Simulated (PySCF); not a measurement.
**BGeNH5 (SMILES B[N][GeH3]): UTPSSh/STO-3G**

Aim: the vertical ionisation energy of BGeNH5 at UTPSSh/STO-3G, from 2 runs. The job is set up through a Python script.

Program for the calculation: PySCF 2.14.0.

## (1) The molecule

BGeNH5: 8 atoms, total charge 0, spin state doublet. As SMILES, `B[N][GeH3]`. The coordinates come from a PBE0-D4/def2-TZVP relaxation.

Bond lengths: B1–N2 1.338 Å, N2–Ge3 1.820 Å, B1–H4 1.208 Å, B1–H5 1.208 Å, Ge3–H6 1.535 Å, Ge3–H7 1.534 Å, Ge3–H8 1.536 Å. Angles: B1–N2–Ge3 177.0°, N2–B1–H4 120.1°, N2–B1–H5 120.4°, N2–Ge3–H6 108.1°, N2–Ge3–H7 109.2°, N2–Ge3–H8 106.3°, H4–B1–H5 119.6°, H6–Ge3–H7 111.1°, H6–Ge3–H8 110.9°, H7–Ge3–H8 111.0°.

## (2) The energy at UTPSSh/STO-3G

Input file start.xyz:

```xyz
8
BGeH5N
B     -0.810700     1.044200    -1.169800
N     -0.148400     0.268000    -0.304200
Ge     0.669800    -0.823400     0.900500
H     -1.752600     0.600200    -1.782900
H     -0.471400     2.189900    -1.345900
H      0.832900    -0.046400     2.213800
H      2.031700    -1.257900     0.343400
H     -0.259000    -2.031700     1.089300
```

Input file job.py:

```python
from pyscf import gto, dft

mol = gto.M(
    atom='start.xyz',
    verbose=3,
    spin=1,
    max_memory=1860,
    basis='sto-3g',
)

mf = dft.UKS(mol, xc='tpssh')
mf.grids.level = 4
mf.conv_tol = 1e-10
mf.kernel()
if not mf.converged:
    mf = mf.newton().run(mf.mo_coeff, mf.mo_occ)

e_tot = mf.e_tot
print('E(%s) = %.9f' % ('TPSSH', e_tot))
```

On the command line:

```bash
$ OMP_NUM_THREADS=1 python job.py
```

Standard output:

```text
WARN: HOMO -0.359466098324542 >= LUMO -0.35946609832454

converged SCF energy = -2134.66087671026  <S^2> = 0.75769375  2S+1 = 2.007679
E(TPSSH) = -2134.660876710
```

Run time: 15 s. Hardware: 1 thread of Arm Neoverse V1, shared host; peak memory 0.3 GiB.

## (3) The singlet cation at the same level

Input file mol.xyz:

```xyz
8

B     -0.810700     1.044200    -1.169800
N     -0.148400     0.268000    -0.304200
Ge     0.669800    -0.823400     0.900500
H     -1.752600     0.600200    -1.782900
H     -0.471400     2.189900    -1.345900
H      0.832900    -0.046400     2.213800
H      2.031700    -1.257900     0.343400
H     -0.259000    -2.031700     1.089300
```

Input file input.py:

```python
from pyscf import gto, dft

molecule = gto.M(
    atom='mol.xyz',
    verbose=4,
    charge=1,
    max_memory=1860,
    basis='sto-3g',
)

myscf = dft.RKS(molecule)
myscf.xc = 'tpssh'
myscf.grids.level = 4
myscf.conv_tol = 1e-10
myscf.kernel()
if not myscf.converged:
    myscf = myscf.newton().run(myscf.mo_coeff, myscf.mo_occ)

e_tot = myscf.e_tot
print('E = %.10f Eh' % e_tot)
```

On the command line:

```bash
$ OMP_NUM_THREADS=1 python input.py
```

Standard output:

```text
PySCF version 2.14.0

[INPUT] num. atoms = 8
[INPUT] num. electrons = 48
[INPUT] charge = 1
[INPUT] spin (= nelec alpha-beta = 2S) = 0
[INPUT] symmetry False subgroup None
[INPUT] Mole.unit = angstrom
[INPUT] Symbol           X                Y                Z      unit          X                Y                Z       unit  Magmom
[INPUT]  1 B     -0.810700000000   1.044200000000  -1.169800000000 AA   -1.532000969185   1.973252019271  -2.210601620516 Bohr   0.0
[INPUT]  2 N     -0.148400000000   0.268000000000  -0.304200000000 AA   -0.280435356885   0.506446601383  -0.574854687093 Bohr   0.0
[INPUT]  3 Ge     0.669800000000  -0.823400000000   0.900500000000 AA    1.265738558234  -1.556000490967   1.701698375171 Bohr   0.0
[INPUT]  4 H     -1.752600000000   0.600200000000  -1.782900000000 AA   -3.311934005913   1.134213619964  -3.369192707487 Bohr   0.0
[INPUT]  5 H     -0.471400000000   2.189900000000  -1.345900000000 AA   -0.890816895120   4.138311240185  -2.543382391052 Bohr   0.0
[INPUT]  6 H      0.832900000000  -0.046400000000   2.213800000000 AA    1.573952889150  -0.087683292180   4.183475694562 Bohr   0.0
[INPUT]  7 H      2.031700000000  -1.257900000000   0.343400000000 AA    3.839356567279  -2.377086492090   0.648931951176 Bohr   0.0
[INPUT]  8 H     -0.259000000000  -2.031700000000   1.089300000000 AA   -0.489439066262  -3.839356567279   2.058478667489 Bohr   0.0

nuclear repulsion = 162.994064191848
number of shells = 19
number of NR pGTOs = 99
number of NR cGTOs = 33
basis = sto-3g
ecp = {}

******** <class 'pyscf.dft.rks.RKS'> ********
method = RKS
initial guess = minao
damping factor = 0
level_shift factor = 0
DIIS = <class 'pyscf.scf.diis.CDIIS'>
diis_start_cycle = 1
diis_space = 8
diis_damp = 0
SCF conv_tol = 1e-10
SCF conv_tol_grad = None
SCF max_cycles = 50
direct_scf = True
direct_scf_tol = 1e-13
XC library pyscf.dft.libxc version 7.0.0
    S. Lehtola, C. Steigemann, M. J.T. Oliveira, and M. A.L. Marques.,  SoftwareX 7, 1–5 (2018)
XC functionals = tpssh
radial grids:
    Treutler-Ahlrichs [JCP 102, 346 (1995); DOI:10.1063/1.469408] (M4) radial grids

becke partition: Becke, JCP 88, 2547 (1988); DOI:10.1063/1.454033
pruning grids: <function nwchem_prune>
grids dens level: 4
symmetrized grids: False
atomic radii adjust function: <function treutler_atomic_radii_adjust>
small_rho_cutoff = 0
Set gradient conv threshold to 1e-05
Initial guess from minao.
tot grids = 164712
init E= -2132.30081900025
  HOMO = -0.46093738847072  LUMO = -0.359466098324549  gap/eV = 2.76117
cycle= 1 E= -2134.20535323295  delta_E= -1.9  |g|= 0.624  |ddm|= 3.27
  HOMO = -0.15099758777416  LUMO = -0.147310087887094  gap/eV = 0.10034
cycle= 2 E= -2126.76432679255  delta_E= 7.44  |g|= 5.56  |ddm|= 4.14
  HOMO = -0.350331300901368  LUMO = -0.278343292926378  gap/eV = 1.95889
cycle= 3 E= -2133.87220644715  delta_E= -7.11  |g|=  1.2  |ddm|= 3.54
  HOMO = -0.424157639563055  LUMO = -0.390477211259831  gap/eV = 0.91649
cycle= 4 E= -2134.19293813089  delta_E= -0.321  |g|= 0.797  |ddm|= 1.44
  HOMO = -0.455072248225424  LUMO = -0.385466157163725  gap/eV = 1.89408
cycle= 5 E= -2134.38824622089  delta_E= -0.195  |g|= 0.0829  |ddm|= 0.897
  HOMO = -0.464279055271244  LUMO = -0.382799643935714  gap/eV = 2.21717
cycle= 6 E= -2134.39137204058  delta_E= -0.00313  |g|= 0.0211  |ddm|= 0.19
  HOMO = -0.462488762546509  LUMO = -0.383715491552476  gap/eV = 2.14353
cycle= 7 E= -2134.39171855532  delta_E= -0.000347  |g|= 0.0042  |ddm|= 0.0626
  HOMO = -0.462431057653534  LUMO = -0.383353689873552  gap/eV = 2.15180
cycle= 8 E= -2134.39172981667  delta_E= -1.13e-05  |g|= 0.00126  |ddm|= 0.00993
  HOMO = -0.462567430383602  LUMO = -0.383516845650215  gap/eV = 2.15108
cycle= 9 E= -2134.39173037942  delta_E= -5.63e-07  |g|= 0.000198  |ddm|= 0.00155
  HOMO = -0.462577005239801  LUMO = -0.38350172657626  gap/eV = 2.15175
cycle= 10 E= -2134.39173040134  delta_E= -2.19e-08  |g|= 4.9e-05  |ddm|= 0.000461
  HOMO = -0.462572002879617  LUMO = -0.383502194684602  gap/eV = 2.15160
cycle= 11 E= -2134.39173040241  delta_E= -1.07e-09  |g|= 8.84e-06  |ddm|= 7.98e-05
  HOMO = -0.46257172116283  LUMO = -0.383501436432181  gap/eV = 2.15161
cycle= 12 E= -2134.39173040244  delta_E= -2.68e-11  |g|= 9.14e-07  |ddm|= 1.05e-05
  HOMO = -0.462571470431813  LUMO = -0.383501547860125  gap/eV = 2.15160
Extra cycle  E= -2134.39173040243  delta_E= 3.18e-12  |g|= 2.64e-06  |ddm|= 6.46e-06
converged SCF energy = -2134.39173040243
E = -2134.3917304024 Eh
```

Run time: 8.4 s. Hardware: 1 thread of Arm Neoverse V1, shared host; peak memory 0.29 GiB.

## (4) Results

At UTPSSh/STO-3G:

| quantity | value |
| --- | --- |
| doublet BGeNH5: total energy | -2134.66088 Eh |
| doublet BGeNH5: dipole moment | 2.94 D |
| doublet BGeNH5: HOMO energy (highest over α and β) | -3.96 eV |
| doublet BGeNH5: LUMO energy (lowest over α and β) | -0.19 eV |
| doublet BGeNH5: ⟨S²⟩ | 0.758 |
| singlet cation: total energy | -2134.39173 Eh |
| singlet cation: HOMO energy | -12.59 eV |
| singlet cation: LUMO energy | -10.44 eV |
| singlet cation: HOMO–LUMO gap | 2.15 eV |
| vertical ionisation energy (to the singlet cation) | 7.324 eV |

Removing an electron at fixed nuclei costs 7.32 eV (707 kJ/mol). Only the singlet of the ionised species was computed; a triplet could lie lower. In a minimal basis such a difference can be off by several eV, whatever the method. Mulliken charges (doublet BGeNH5) run from -0.38 on N2 to +0.58 on Ge3.
